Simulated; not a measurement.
**Ga2H2F4: one molecule under many settings**

Aim: run Ga2H2F4 under a spread of inputs, and see what each costs and gives.

Program: an electronic-structure code, Gaussian basis. Level of theory: the settings change from run to run. These are calculated values, not measurements.

## (1) The relaxed structure

The structure was relaxed beforehand with PBE0-D4 in a triple-zeta def2 set.

SMILES `[F][Ga@H-]1[F+][Ga@@H-]([F])[F+]1`, 8 atoms, charge 0, spin multiplicity 1.

Atoms are counted from 1 here; the program's logs count them from 0.

Bond lengths: F1–Ga2 1.736 Å, Ga2–F3 1.924 Å, Ga2–F6 1.924 Å, Ga2–H7 1.535 Å, F3–Ga4 1.924 Å, Ga4–F5 1.736 Å, Ga4–F6 1.924 Å, Ga4–H8 1.535 Å. Angles: F1–Ga2–F3 105.2°, F1–Ga2–F6 105.2°, F1–Ga2–H7 129.0°, F3–Ga2–F6 79.3°, F3–Ga2–H7 113.4°, F6–Ga2–H7 113.5°, Ga2–F3–Ga4 100.7°, F3–Ga4–F5 105.2°, F3–Ga4–F6 79.3°, F3–Ga4–H8 113.4°, F5–Ga4–F6 105.2°, F5–Ga4–H8 129.0°, F6–Ga4–H8 113.4°, Ga2–F6–Ga4 100.7°.

Coordinates:

```mol
F4Ga2H2
  3D, bonds by distance, orders not assigned

  8  8  0  0  0  0  0  0  0  0999 V2000
    2.1570   -1.3578    0.2819 F   0  0
    1.3784    0.1763    0.5176 Ga  0  0
    0.3524    0.4726   -1.0824 F   0  0
   -1.4040   -0.0265   -0.4766 Ga  0  0
   -1.6538   -1.6356   -1.0797 F   0  0
   -0.3909   -0.2457    1.1439 F   0  0
    1.9492    1.4664    1.1225 H   0  0
   -2.3883    1.1502   -0.4272 H   0  0
  1  2  8  0
  2  3  8  0
  3  4  8  0
  4  5  8  0
  4  6  8  0
  2  7  8  0
  4  8  8  0
  2  6  8  0
M  END
```

## (2) r2SCANh/def2-TZVPD

Options: atoms shaken by 0.03 Å, D4 dispersion.

Input file in.yaml:

```yaml
crystal:
  periodic: [false, false, false]
  atoms:
    - {symbol: F, position_ang: [2.128275, -1.313682, 0.289401]}
    - {symbol: Ga, position_ang: [1.406329, 0.168522, 0.509078]}
    - {symbol: F, position_ang: [0.369441, 0.492407, -1.077832]}
    - {symbol: Ga, position_ang: [-1.400644, -0.028945, -0.470953]}
    - {symbol: F, position_ang: [-1.665697, -1.644665, -1.035227]}
    - {symbol: F, position_ang: [-0.421481, -0.151977, 1.135291]}
    - {symbol: H, position_ang: [1.986117, 1.418894, 1.102138]}
    - {symbol: H, position_ang: [-2.381729, 1.167646, -0.453151]}
basis:
  gaussian: {orbitals: def2-TZVPD}
hamiltonian: {xc: {name: r2SCANh}, dispersion: d4}
output: {forces: true}
```

Command:

```bash
dft run in.yaml --threads 4 --pin off --events-out ev --progress --plain --max-ram 11315MiB
```

The program printed:

```text
Functional definition: r2SCANh
  name "r2SCANh"
  cite "Bursch, Neugebauer, Ehlert & Grimme, J. Chem. Phys. 156, 134105 (2022) doi:10.1063/5.0086040"
  cite "Furness, Kaplan, Ning, Perdew & Sun, J. Phys. Chem. Lett. 11, 8208 (2020) doi:10.1021/acs.jpclett.0c02405"
  cite "Furness, Kaplan, Ning, Perdew & Sun, J. Phys. Chem. Lett. 11, 9248 (2020) doi:10.1021/acs.jpclett.0c03077"
  parent r2scan
  parameter a = 0.1
  parameter k0 = 0.174
  parameter k1 = 0.065
  parameter a1 = 4.9479
  exchange = (1 - a)*r2scan_x(k0 = k0, k1 = k1, a1 = a1) + a*exact_x
  correlation = r2scan_c
1704 factors; their error is unknown
mean field evaluation 1: about -115653.3416 eV, gradient 7.7e1 eV
mean field evaluation 2: about -115632.4226 eV, gradient 1.5e2 eV
mean field evaluation 4: about -115660.8579 eV, gradient 7.0e0 eV
mean field evaluation 8: about -115660.9105 eV, gradient 2.5e-1 eV
mean field evaluation 16: about -115661.0334 eV, gradient 2.2e-4 eV
mean field -115661.03343499 eV, -4250.4645808718 hartree, gradient 1.9e-5 eV, S^2 0.000000; 0 other end points of the search recorded, 0 dependent functions left out
the calculation of the forces begins
reference -115661.03345576 eV, -4250.4645816349 hartree; 50, 50 occupied and 236, 236 virtual orbitals, 1704 factors
Total energy: -115661.08133032 eV, -4250.4663409924 hartree
Atom 0 at     2.128275    -1.313682     0.289401 Å, force     0.885357    -2.104947    -0.307880 eV/Å
Atom 1 at     1.406329     0.168522     0.509078 Å, force    -1.452111     1.795853     0.072394 eV/Å
Atom 2 at     0.369441     0.492407    -1.077832 Å, force    -0.114165    -0.198507     0.067874 eV/Å
Atom 3 at    -1.400644    -0.028945    -0.470953 Å, force    -0.088359     0.543266    -0.133039 eV/Å
Atom 4 at    -1.665697    -1.644665    -1.035227 Å, force     0.074766    -0.028023    -0.000169 eV/Å
Atom 5 at    -0.421481    -0.151977     1.135291 Å, force     0.391007    -0.184043     0.152698 eV/Å
Atom 6 at     1.986117     1.418894     1.102138 Å, force     0.151646     0.419691     0.207280 eV/Å
Atom 7 at    -2.381729     1.167646    -0.453151 Å, force     0.151859    -0.243290    -0.059158 eV/Å
Dipole moment:    -0.037375     0.696603     0.212300 e Å
```

Wall time 18 s (4 threads of Arm Neoverse V2, shared host); peak memory 1.3 GiB.

Largest force 2.311 eV/Å, dipole 3.50 D.

## (3) revPBE0/def2-TZVPP

Options: multiplicity 3, D4 dispersion, the search for lower states set to full.

Input file in.yaml:

```yaml
crystal:
  periodic: [false, false, false]
  atoms:
    - {symbol: F, position_ang: [2.156956, -1.357817, 0.281869]}
    - {symbol: Ga, position_ang: [1.378424, 0.176315, 0.517603]}
    - {symbol: F, position_ang: [0.352411, 0.472590, -1.082399]}
    - {symbol: Ga, position_ang: [-1.403969, -0.026494, -0.476608]}
    - {symbol: F, position_ang: [-1.653753, -1.635559, -1.079744]}
    - {symbol: F, position_ang: [-0.390932, -0.245668, 1.143937]}
    - {symbol: H, position_ang: [1.949168, 1.466408, 1.122526]}
    - {symbol: H, position_ang: [-2.388306, 1.150225, -0.427194]}
basis:
  gaussian: {orbitals: def2-TZVPP}
magnetization: {spin_polarized: true, initial_magnetization: 2}
hamiltonian: {xc: {name: revPBE0}, dispersion: d4}
scf: {lower_state_search: full}
```

Same command.

The program printed:

```text
Functional definition: revPBE0
  name "revPBE0"
  cite "Zhang & Yang, Phys. Rev. Lett. 80, 890 (1998) doi:10.1103/PhysRevLett.80.890"
  cite "Adamo & Barone, J. Chem. Phys. 110, 6158 (1999) doi:10.1063/1.478522"
  cite "Perdew, Burke & Ernzerhof, Phys. Rev. Lett. 77, 3865 (1996) doi:10.1103/PhysRevLett.77.3865"
  parameter a = 0.25
  parameter kappa = 1.245
  parameter beta = 0.06672455060314922
  exchange = (1 - a)*pbe_x(kappa = kappa, mu = beta*pi^2/3) + a*exact_x
  correlation = pbe_c(beta = beta)
1568 factors; their error is unknown
mean field evaluation 1: about -115637.4418 eV, gradient 5.3e1 eV
mean field evaluation 2: about -115603.9289 eV, gradient 1.1e2 eV
mean field evaluation 4: about -115645.2472 eV, gradient 6.8e0 eV
mean field evaluation 8: about -115645.3856 eV, gradient 4.0e-1 eV
mean field evaluation 16: about -115645.8021 eV, gradient 2.4e-2 eV
mean field evaluation 32: about -115646.0256 eV, gradient 1.0e0 eV
mean field evaluation 64: about -115639.5856 eV, gradient 3.8e1 eV
mean field evaluation 96: about -115644.9958 eV, gradient 5.4e0 eV
mean field evaluation 128: about -115645.9749 eV, gradient 3.2e0 eV
mean field evaluation 160: about -115646.1554 eV, gradient 5.1e-3 eV
mean field evaluation 192: about -115646.1554 eV, gradient 3.0e-3 eV
mean field evaluation 224: about -115566.9430 eV, gradient 1.5e2 eV
mean field -115646.15542272 eV, -4249.9178240053 hartree, gradient 1.2e-5 eV, S^2 2.004295; 18 other end points of the search recorded, 0 dependent functions left out
reference -115646.15546572 eV, -4249.9178255855 hartree; 51, 49 occupied and 197, 199 virtual orbitals, 1568 factors
Total energy: -115646.59865765 eV, -4249.9341125885 hartree
```

Run time: 2 min. Hardware: 4 threads of Arm Neoverse V2, shared host; peak memory 1.8 GiB.

⟨S²⟩ 2.004.

## (4) B97/cc-pVTZ-DK

This run has unrestricted orbitals, relativity set to scalar.

Changes to in.yaml since step 3:

```diff
@@ -12,5 +12,5 @@
 basis:
-  gaussian: {orbitals: def2-TZVPP}
-magnetization: {spin_polarized: true, initial_magnetization: 2}
-hamiltonian: {xc: {name: revPBE0}, dispersion: d4}
-scf: {lower_state_search: full}
+  gaussian: {orbitals: cc-pVTZ-DK}
+magnetization: {spin_polarized: true, initial_magnetization: 0}
+hamiltonian: {xc: {name: B97}, pseudopotentials: {relativity: scalar}}
+output: {forces: true}
```

Same command.

The program printed:

```text
Functional definition: B97
  name "B97"
  cite "Becke, J. Chem. Phys. 107, 8554 (1997) doi:10.1063/1.475007"
  parameter cx = 0.1943
  parameter cx0 = 0.8094
  parameter cx1 = 0.5073
  parameter cx2 = 0.7481
  parameter css0 = 0.1737
  parameter css1 = 2.3487
  parameter css2 = -2.4868
  parameter cos0 = 0.9454
  parameter cos1 = 0.7471
  parameter cos2 = -4.5961
  exchange = spin_sum(e_x_unif_s*poly(b97_u_x, cx0, cx1, cx2)) + cx*exact_x
  correlation = spin_sum(e_c_pw_same_spin*poly(b97_u_same, css0, css1, css2))
      + integral(e_c_pw_opposite_spin*poly(b97_u_opposite, cos0, cos1, cos2))
1512 factors; their error is unknown
mean field evaluation 1: about -116693.6927 eV, gradient 5.3e1 eV
mean field evaluation 2: about -116672.8690 eV, gradient 1.0e2 eV
mean field evaluation 4: about -116701.2573 eV, gradient 4.5e0 eV
mean field evaluation 8: about -116701.3092 eV, gradient 3.8e-2 eV
mean field evaluation 16: about -116701.6448 eV, gradient 1.6e-5 eV
mean field -116701.64484860 eV, -4288.7063449702 hartree, gradient 1.6e-5 eV, S^2 0.000000; 0 other end points of the search recorded, 0 dependent functions left out
the calculation of the forces begins
reference -116701.64488478 eV, -4288.7063462995 hartree; 50, 50 occupied and 184, 184 virtual orbitals, 1512 factors
Total energy: -116701.64488478 eV, -4288.7063462995 hartree
Relativity: scalar
Atom 0 at     2.156956    -1.357817     0.281869 Å, force     0.096554    -0.175518    -0.022742 eV/Å
Atom 1 at     1.378424     0.176315     0.517603 Å, force     0.348739     0.315118     0.214103 eV/Å
Atom 2 at     0.352411     0.472590    -1.082399 Å, force     0.094104     0.111623    -0.288552 eV/Å
Atom 3 at    -1.403969    -0.026494    -0.476608 Å, force    -0.442564     0.257630    -0.069137 eV/Å
Atom 4 at    -1.653753    -1.635559    -1.079744 Å, force    -0.036786    -0.185125    -0.070651 eV/Å
Atom 5 at    -0.390932    -0.245668     1.143937 Å, force    -0.100023    -0.077186     0.298551 eV/Å
Atom 6 at     1.949168     1.466408     1.122526 Å, force    -0.061387    -0.129260    -0.059653 eV/Å
Atom 7 at    -2.388306     1.150225    -0.427194 Å, force     0.101363    -0.117281    -0.001920 eV/Å
Dipole moment:    -0.131588     0.780632     0.209222 e Å
```

It took 21 s on 4 threads of Arm Neoverse V2, shared host; peak memory 1.2 GiB.

Largest force 0.517 eV/Å, dipole 3.93 D, ⟨S²⟩ 0.000.

## (5) MP2/cc-pVDZ

Options: atoms shaken by 0.15 Å, relativity set to scalar.

Input file in.yaml:

```yaml
crystal:
  periodic: [false, false, false]
  atoms:
    - {symbol: F, position_ang: [2.431815, -1.204444, 0.219431]}
    - {symbol: Ga, position_ang: [1.423207, 0.065020, 0.194435]}
    - {symbol: F, position_ang: [0.088884, 0.194636, -0.905219]}
    - {symbol: Ga, position_ang: [-1.448826, -0.440252, -0.193236]}
    - {symbol: F, position_ang: [-1.654813, -1.627282, -1.042849]}
    - {symbol: F, position_ang: [-0.350702, -0.283998, 1.142332]}
    - {symbol: H, position_ang: [1.744920, 1.280254, 1.275005]}
    - {symbol: H, position_ang: [-2.637636, 1.160782, -0.374525]}
basis:
  gaussian: {orbitals: cc-pVDZ}
hamiltonian: {xc: {name: HF}, pseudopotentials: {relativity: scalar}}
correlation: {method: mp2}
output: {forces: true}
```

The command is unchanged.

The program printed:

```text
Functional definition: HF
  name "HF"
  cite "Fock, Z. Phys. 61, 126 (1930) doi:10.1007/BF01340294"
  parent pbe
  exchange = exact_x
  correlation = 0
1254 factors; integrals over basis functions are off by at most 7.9e-4 eV
mean field evaluation 1: about -116346.7133 eV, gradient 4.7e1 eV
mean field evaluation 2: about -116346.7986 eV, gradient 4.8e1 eV
mean field evaluation 4: about -116350.8467 eV, gradient 2.1e0 eV
mean field evaluation 8: about -116350.8748 eV, gradient 2.5e-1 eV
mean field -116350.87492368 eV, -4275.8157879897 hartree, gradient 2.4e-6 eV, S^2 0.000000; 0 other end points of the search recorded, 0 dependent functions left out
22 core orbitals not correlated: weight in the atoms' cores, before any rotation towards them, 1.000 or more for the frozen orbitals, at most 0.000 for the correlated occupied ones
reference -116350.87492368 eV, -4275.8157879897 hartree; 28, 28 occupied and 70, 70 virtual orbitals, 1254 factors
second order -24.98438073 eV of doubles, -0.00000000 eV of singles
the calculation of the forces begins
mean field evaluation 16: about -116350.7688 eV, gradient 4.7e-1 eV
Total energy: -116375.85930441 eV, -4276.7339470463 hartree
Relativity: scalar
Atom 0 at     2.431815    -1.204444     0.219431 Å, force     3.131704    -4.504732    -0.532889 eV/Å
Atom 1 at     1.423207     0.065020     0.194435 Å, force    -0.632479     5.689993     4.499028 eV/Å
Atom 2 at     0.088884     0.194636    -0.905219 Å, force     0.972587     1.494541    -5.148519 eV/Å
Atom 3 at    -1.448826    -0.440252    -0.193236 Å, force    -3.881315    16.082694     7.516455 eV/Å
Atom 4 at    -1.654813    -1.627282    -1.042849 Å, force    -2.546450   -14.438076    -9.400169 eV/Å
Atom 5 at    -0.350702    -0.283998     1.142332 Å, force     1.359139    -1.051568     3.988609 eV/Å
Atom 6 at     1.744920     1.280254     1.275005 Å, force    -0.038478    -0.724952    -1.453268 eV/Å
Atom 7 at    -2.637636     1.160782    -0.374525 Å, force     1.635292    -2.547901     0.530753 eV/Å
Dipole moment:     0.134186     0.085262    -0.019408 e Å
```

Wall time 4.4 s (4 threads of Arm Neoverse V2, shared host); peak memory 0.46 GiB.

Largest force 18.172 eV/Å, dipole 0.77 D.

## (6) PBEsol/aug-cc-pVDZ

This run has unrestricted orbitals, the search for lower states set to off.

Input file in.yaml:

```yaml
crystal:
  periodic: [false, false, false]
  atoms:
    - {symbol: F, position_ang: [2.156956, -1.357817, 0.281869]}
    - {symbol: Ga, position_ang: [1.378424, 0.176315, 0.517603]}
    - {symbol: F, position_ang: [0.352411, 0.472590, -1.082399]}
    - {symbol: Ga, position_ang: [-1.403969, -0.026494, -0.476608]}
    - {symbol: F, position_ang: [-1.653753, -1.635559, -1.079744]}
    - {symbol: F, position_ang: [-0.390932, -0.245668, 1.143937]}
    - {symbol: H, position_ang: [1.949168, 1.466408, 1.122526]}
    - {symbol: H, position_ang: [-2.388306, 1.150225, -0.427194]}
basis:
  gaussian: {orbitals: aug-cc-pVDZ}
magnetization: {spin_polarized: true, initial_magnetization: 0}
hamiltonian: {xc: {name: PBEsol}}
scf: {lower_state_search: off}
```

Same command.

The program printed:

```text
Functional definition: PBEsol
  name "PBEsol"
  cite "Perdew et al., Phys. Rev. Lett. 100, 136406 (2008) doi:10.1103/PhysRevLett.100.136406"
  cite "Perdew, Burke & Ernzerhof, Phys. Rev. Lett. 77, 3865 (1996) doi:10.1103/PhysRevLett.77.3865"
  parent pbesol
  exchange = pbesol_x
  correlation = pbesol_c
these checks for a lower state are left out or cut short: stability, starts, cluster_reference, orbital_swaps, neighbouring_geometries, increment
1744 factors; their error is unknown
mean field evaluation 1: about -115517.2079 eV, gradient 5.0e1 eV
mean field evaluation 2: about -115472.0058 eV, gradient 1.3e2 eV
mean field evaluation 4: about -115524.9415 eV, gradient 8.9e0 eV
mean field evaluation 8: about -115525.1875 eV, gradient 1.1e-1 eV
mean field evaluation 16: about -115525.1546 eV, gradient 3.7e-4 eV
mean field -115525.15459219 eV, -4245.4711255007 hartree, gradient 5.9e-6 eV, S^2 0.000000; 0 other end points of the search recorded, 0 dependent functions left out
reference -115525.15464761 eV, -4245.4711275373 hartree; 50, 50 occupied and 132, 132 virtual orbitals, 1744 factors
Total energy: -115525.15464761 eV, -4245.4711275373 hartree
Checks for a lower state left out: stability, starts, cluster_reference, orbital_swaps, neighbouring_geometries, increment
```

Wall time 2.9 s (4 threads of Arm Neoverse V2, shared host); peak memory 0.33 GiB.

⟨S²⟩ 0.000.

## (7) HF/STO-3G

This run has atoms shaken by 0.15 Å, relativity set to none.

Input file in.yaml:

```yaml
crystal:
  periodic: [false, false, false]
  atoms:
    - {symbol: F, position_ang: [2.461870, -1.562484, 0.112822]}
    - {symbol: Ga, position_ang: [1.147146, 0.265527, 0.529268]}
    - {symbol: F, position_ang: [0.489726, 0.569012, -1.181817]}
    - {symbol: Ga, position_ang: [-1.478772, -0.221001, -0.331671]}
    - {symbol: F, position_ang: [-1.365237, -1.535548, -0.875124]}
    - {symbol: F, position_ang: [-0.513290, -0.402413, 1.176659]}
    - {symbol: H, position_ang: [1.825873, 1.551536, 1.359833]}
    - {symbol: H, position_ang: [-2.208564, 0.993342, -0.296237]}
basis:
  gaussian: {orbitals: STO-3G}
hamiltonian: {xc: {name: HF}, pseudopotentials: {relativity: none}}
```

Same command.

The program printed:

```text
Functional definition: HF
  name "HF"
  cite "Fock, Z. Phys. 61, 126 (1930) doi:10.1007/BF01340294"
  parent pbe
  exchange = exact_x
  correlation = 0
689 factors; integrals over basis functions are off by at most 1.3e-4 eV
mean field evaluation 1: about -114146.7709 eV, gradient 3.3e1 eV
mean field evaluation 2: about -114146.8971 eV, gradient 3.3e1 eV
mean field evaluation 4: about -114153.9327 eV, gradient 3.0e0 eV
mean field evaluation 8: about -114154.0475 eV, gradient 1.1e-1 eV
mean field -114154.03768134 eV, -4195.0835084032 hartree, gradient 1.1e-5 eV, S^2 0.000000; 0 other end points of the search recorded, 0 dependent functions left out
reference -114154.03768134 eV, -4195.0835084032 hartree; 50, 50 occupied and 8, 8 virtual orbitals, 689 factors
Total energy: -114154.03768134 eV, -4195.0835084032 hartree
```

Run time: 0.35 s. Hardware: 4 threads of Arm Neoverse V2, shared host.

## (8) CAM-B3LYP/pcseg-2

Input file in.yaml:

```yaml
crystal:
  periodic: [false, false, false]
  atoms:
    - {symbol: F, position_ang: [2.156956, -1.357817, 0.281869]}
    - {symbol: Ga, position_ang: [1.378424, 0.176315, 0.517603]}
    - {symbol: F, position_ang: [0.352411, 0.472590, -1.082399]}
    - {symbol: Ga, position_ang: [-1.403969, -0.026494, -0.476608]}
    - {symbol: F, position_ang: [-1.653753, -1.635559, -1.079744]}
    - {symbol: F, position_ang: [-0.390932, -0.245668, 1.143937]}
    - {symbol: H, position_ang: [1.949168, 1.466408, 1.122526]}
    - {symbol: H, position_ang: [-2.388306, 1.150225, -0.427194]}
basis:
  gaussian: {orbitals: pcseg-2}
hamiltonian: {xc: {name: CAM-B3LYP}}
output: {forces: true}
```

Same command.

The program printed:

```text
Functional definition: CAM-B3LYP
  name "CAM-B3LYP"
  cite "Yanai, Tew & Handy, Chem. Phys. Lett. 393, 51 (2004) doi:10.1016/j.cplett.2004.06.011"
  cite "Iikura, Tsuneda, Yanai & Hirao, J. Chem. Phys. 115, 3540 (2001) doi:10.1063/1.1383587"
  cite "Becke, Phys. Rev. A 38, 3098 (1988) doi:10.1103/PhysRevA.38.3098"
  cite "Lee, Yang & Parr, Phys. Rev. B 37, 785 (1988) doi:10.1103/PhysRevB.37.785"
  cite "Vosko, Wilk & Nusair, Can. J. Phys. 58, 1200 (1980) doi:10.1139/p80-159"
  parameter alpha = 0.19
  parameter beta = 0.46
  parameter omega = 0.33/bohr
  parameter ac = 0.81
  # Exact exchange under (alpha + beta erf(omega r))/r, Becke's under what is left of 1/r.
  exchange = (1 - alpha - beta)*b88_x + beta*b88_x_sr(omega) + alpha*exact_x + beta*exact_x_lr(omega)
  correlation = (1 - ac)*vwn5_c + ac*lyp_c
1518 factors; their error is unknown
334 factors; integrals over basis functions are off by at most 1.2e-5 eV
mean field evaluation 1: about -115665.3373 eV, gradient 7.5e1 eV
mean field evaluation 2: about -115656.1766 eV, gradient 1.1e2 eV
mean field evaluation 4: about -115673.1989 eV, gradient 4.0e0 eV
mean field evaluation 8: about -115673.2199 eV, gradient 2.5e-2 eV
mean field evaluation 16: about -115673.6496 eV, gradient 4.4e-5 eV
mean field -115673.64956009 eV, -4250.9282149176 hartree, gradient 4.4e-5 eV, S^2 0.000000; 0 other end points of the search recorded, 0 dependent functions left out
the calculation of the forces begins
reference -115673.64970918 eV, -4250.9282203967 hartree; 50, 50 occupied and 184, 184 virtual orbitals, 1518 factors
Total energy: -115673.64970918 eV, -4250.9282203967 hartree
Atom 0 at     2.156956    -1.357817     0.281869 Å, force    -0.038211     0.066968     0.010604 eV/Å
Atom 1 at     1.378424     0.176315     0.517603 Å, force     0.081126     0.099982     0.055177 eV/Å
Atom 2 at     0.352411     0.472590    -1.082399 Å, force    -0.030245    -0.051706     0.092773 eV/Å
Atom 3 at    -1.403969    -0.026494    -0.476608 Å, force    -0.109887     0.086241    -0.013495 eV/Å
Atom 4 at    -1.653753    -1.635559    -1.079744 Å, force     0.014123     0.070887     0.029038 eV/Å
Atom 5 at    -0.390932    -0.245668     1.143937 Å, force     0.036801     0.012000    -0.102566 eV/Å
Atom 6 at     1.949168     1.466408     1.122526 Å, force    -0.055382    -0.147969    -0.063609 eV/Å
Atom 7 at    -2.388306     1.150225    -0.427194 Å, force     0.101674    -0.136404    -0.007920 eV/Å
Dipole moment:    -0.140438     0.833175     0.223279 e Å
```

Wall time 8 s (4 threads of Arm Neoverse V2, shared host); peak memory 1 GiB.

Largest force 0.170 eV/Å, dipole 4.20 D.

(Continued in part 2 of 2.)
